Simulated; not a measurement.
**Ti2Cd: lattice vibrations and screening**

The task, for Ti2Cd: compute the phonons at Γ and, if it has a gap, its response to an electric field and read the electric field gradients at the nuclei.

Program: an electronic-structure code. Level of theory: DFT PBE, scalar-relativistic, plane waves, PAW. These are calculated values, not measurements.

2 further runs of the same task are left out: 2 set aside as unsound or not needed.

### Step 1. The starting structure

It takes space group I4/mmm (No. 139, tetragonal). Conventional cell: a = 2.875 Å, b = 2.875 Å, c = 13.426 Å, α = 90.00°, β = 90.00°, γ = 90.00°. Ti (site symmetry 4mm) has 8 Ti at 2.83 to 2.87 Å and 4 Cd at 3.12 Å as nearest neighbours. Around Cd (site symmetry 4/mmm) lie 4 Cd at 2.87 Å and 8 Ti at 3.12 Å.

Coordinates:

```
Ti Cd
1.0
    -1.43747    1.43747    6.71317
     1.43747   -1.43747    6.71317
     1.43747    1.43747   -6.71317
Ti Cd
2 1
Direct
  0.32347 0.32347 0.00000
  0.67653 0.67653 0.00000
  0.00000 0.00000 0.00000
```

This cell was relaxed beforehand with the same method: volume 18.50 Å³/atom, gap on the mesh none (metal).

### Step 2. Phonons at the zone centre

File input.yaml:

```yaml
crystal:
  lattice:
    - [-1.4374669804, 1.4374669804, 6.7131710667]
    - [1.4374669804, -1.4374669804, 6.7131710667]
    - [1.4374669804, 1.4374669804, -6.7131710667]
  atoms:
    - { symbol: Ti, position: [0.3234715629, 0.3234715629, 0.0] }
    - { symbol: Ti, position: [0.6765284371, 0.6765284371, 0.0] }
    - { symbol: Cd, position: [0.0, 0.0, 0.0] }
basis:
  ecutwfc: 420
kpoints:
  mp_grid: { grid: [20, 20, 20] }
hamiltonian:
  xc: pbe
scf:
  occupations: { method: fermi_dirac, width: 0.15 }
output:
  eigenvalues: true
phonons:
  method: dfpt
  eigenvectors: true
```

Run with:

```sh
$ dft run input.yaml --threads 1 --pin off --max-ram 2560MiB --backend cpu --events-out ev --progress --plain --runs-dir out
```

Log, shortened:

```text
Warning: RAYON_NUM_THREADS=1 ignored (pool sized by the plan → 1); use --threads N
band count auto-derived: 28 (N_el = 44.0; filled up to band 22; 27 by the electrons, moments and atoms)
zone centre: on kpoints.mp_grid the ground state, and the responses unless they are solved on pairs of k-points, stand on 1166 of the mesh's 8000 k-points, reduced under 4 symmetry operations, with k and −k counted as one. Each operation leaves every solved displacement unchanged or reverses it
[...]
Pseudopotentials: kind: paw
Pseudopotential: Ti, paw, valence charge 12, recommended cutoff 420 eV (normal), Ti.paw
Pseudopotential: Cd, paw, valence charge 20, recommended cutoff 420 eV (normal), Cd.paw
Functional definition: PBE
[...]
Crystal: 3 atoms, lattice volume = 55.486 Å³
Basis set: ecut = 420 eV, 1099 PW (Γ), exchange–correlation on 96×96×96 points (8 copies of the dense FFT grid, shifted against one another)
Bands: 28, of which v1, the nominal top of the filled ones, is band 22 counted from 1 (21 counted from 0)
Symmetry: 16 space group operations
k-points: 1166 of 8000 (irreducible under 4 space group operations, time reversal used)
[...]
SCF iter   1: F=—  HF=-13254.103538 eV  |F-HF|=—  |Δ(HF+E_count)|=         —  Δρ=4.34e-3  dr2=2.71e-2  ethr=1.77e-3  ⟨swp⟩=4.2  Hψ=105258  notcnv=0
[...]
SCF iter  10: F=-13254.101843 eV  HF=-13254.101843 eV  |F-HF|=3.64e-12  |Δ(HF+E_count)|=  3.64e-12  Δρ=7.10e-8  dr2=2.85e-12  ethr=1.00e-12  ⟨swp⟩=4.1  Hψ=113565  notcnv=0
[...]
the run's response loops start from zero, take more passes and end by a threshold: the memory limit or budget leaves too little room for the subspace of the ground state's own states beside the solves, or none could be made (phonons.method)
SCF converged after 10 iterations
Free energy (F): -13254.101843 eV
[...]
E sigma→0 (E₀):  -13254.008419 eV
Entropy (-TS):   -0.186848 eV (-62.283 meV/atom)
Fermi energy:    13.973910 eV
[...]
--- Band table (eV; the first three rows and the last of 1166) ---
[...]
--- Phonons (Γ-DFPT): 4 representative perturbations + reference, on 1166 of 8000 k-points (Σ response iterations 34) ---
  k mesh reduced under 4 symmetry operations, with k and −k counted as one. Each operation leaves every solved displacement unchanged or reverses it
  ASR residual: 2.944e-3 → 0.000e0 eV/Å²; symmetrization residual: 2.097e-5 eV/Å²
  ASR residual per site (eV/Å²): 2.94e-3 2.94e-3 1.19e-4
  Γ frequencies (cm⁻¹): 0.00 0.00 0.00 103.86 103.86 160.15 182.80 182.80 256.87
  non-analytic LO–TO correction: not included (Born effective charges unavailable; polar crystals: no LO–TO splitting at Γ)
```

It took 39 min on 1 thread of Intel Xeon 6975P-C (Granite Rapids), shared host; peak memory 2.4 GiB.

Optical levels at the zone centre, without the three acoustic modes (i: imaginary):

| cm⁻¹ | modes |
| --- | --- |
| 104 | 2 |
| 160 | 1 |
| 183 | 2 |
| 257 | 1 |

Displacements in the lowest optical mode (104 cm⁻¹), eigenvector over the root of the mass, scaled so that the longest move is 1. It is one member of a degenerate level, so its direction within the level is arbitrary.

| atom | x | y | z |
| --- | --- | --- | --- |
| Ti1 | 0.00 | -1.00 | 0.00 |
| Ti2 | 0.00 | -1.00 | 0.00 |
| Cd3 | 0.00 | 0.85 | 0.00 |

Displacements in the highest mode (257 cm⁻¹), eigenvector over the root of the mass, scaled so that the longest move is 1.

| atom | x | y | z |
| --- | --- | --- | --- |
| Ti1 | 0.00 | 0.00 | -1.00 |
| Ti2 | 0.00 | 0.00 | 1.00 |
| Cd3 | 0.00 | 0.00 | 0.00 |

### Step 3. Electric field gradients at the nuclei

input.yaml, as its differences from that of step 2:

```diff
@@ -18,5 +18,11 @@
 output:
+  forces: true
+  stress: true
   eigenvalues: true
-phonons:
-  method: dfpt
-  eigenvectors: true
+  efg: {}
+checkpoint:
+  read: start.run
+  write: ck
+  compress: false
+  write_wavefunctions: false
+  write_every: 100000
```

Run with:

```sh
$ dft run input.yaml --threads 1 --pin off --max-ram 2560MiB --backend cpu --events-out ev --progress --plain --runs-dir out
```

Log, shortened:

```text
Warning: RAYON_NUM_THREADS=1 ignored (pool sized by the plan → 1); use --threads N
[...]
band count auto-derived: 28 (N_el = 44.0; filled up to band 22; 27 by the electrons, moments and atoms)
Cd: output.efg is read without spin–orbit coupling, which moves field gradients at and beside such atoms by some per cent and up to a factor of two; PAW files take it under magnetization.noncollinear and magnetization.spin_orbit
[...]
Pseudopotentials: kind: paw
Pseudopotential: Ti, paw, valence charge 12, recommended cutoff 420 eV (normal), Ti.paw
Pseudopotential: Cd, paw, valence charge 20, recommended cutoff 420 eV (normal), Cd.paw
Functional definition: PBE
[...]
Crystal: 3 atoms, lattice volume = 55.486 Å³
Basis set: ecut = 420 eV, 1099 PW (Γ), FFT grids on a1+a3, a2+a3, a3, exchange–correlation on 40×40×96 points (8 copies of the dense FFT grid, shifted against one another)
[...]
Fermi energy:    13.973910 eV
[...]
--- Forces (eV/Å), atoms counted from 1 ---
  atom   1  Ti    -0.00000000     0.00000000     0.00035583
  atom   2  Ti     0.00000000    -0.00000000    -0.00035583
  atom   3  Cd     0.00000000    -0.00000000     0.00000000
[...]
--- Stress (GPa, compression-positive) ---
       -0.002163       0.000000       0.000000
        0.000000      -0.002163      -0.000000
        0.000000      -0.000000      -0.002495
  P = ⅓ Tr σ = -0.0023 GPa (-0.023 kbar)
--- PAW observables at the nuclei: V_zz in 10²¹ V/m², potentials from the cell's mean, atoms counted from 1 ---
  atom   1  Ti V_zz =    -0.081549   η = 0.0000   by run symmetry: allowed
            electrostatic potential = -2531.993987 V   contact ρ = none
  atom   2  Ti V_zz =    -0.081549   η = 0.0000   by run symmetry: allowed
            electrostatic potential = -2531.993987 V   contact ρ = none
  atom   3  Cd V_zz =    -9.019116   η = 0.0000   by run symmetry: allowed
            electrostatic potential = -7709.618227 V   contact ρ = none
--- Band table (eV; the first three rows and the last of 641) ---
[...]
```

Wall time 25 s (1 thread of Intel Xeon 6975P-C (Granite Rapids), shared host); peak memory 1.1 GiB.

Field gradients at the distinct sites:

| atom | V_zz (10²¹ V/m²) | η |
| --- | --- | --- |
| Ti1 | -0.082 | 0.00 |
| Cd3 | -9.02 | 0.00 |

### Step 4. Outcome

| quantity | value |
| --- | --- |
| optical modes at Γ | 104 to 257 cm⁻¹ |
| largest V_zz, in size | 9.02 ×10²¹ V/m² at Cd |

**Reading.** All optical modes at Γ are real, so no distortion that keeps the cell lowers the energy to second order; that says nothing of other wave vectors. The largest field gradient is at Cd3 (-9.02 ×10²¹ V/m²); where the nucleus has a quadrupole moment, the product sets the coupling seen in NMR or NQR. η is zero at all sites: each lies on an axis of threefold or higher symmetry, or has no gradient. Spin-orbit coupling is left out, which matters for gradients at heavy nuclei. In a metal such response values depend on mesh and smearing, which were not converged here.
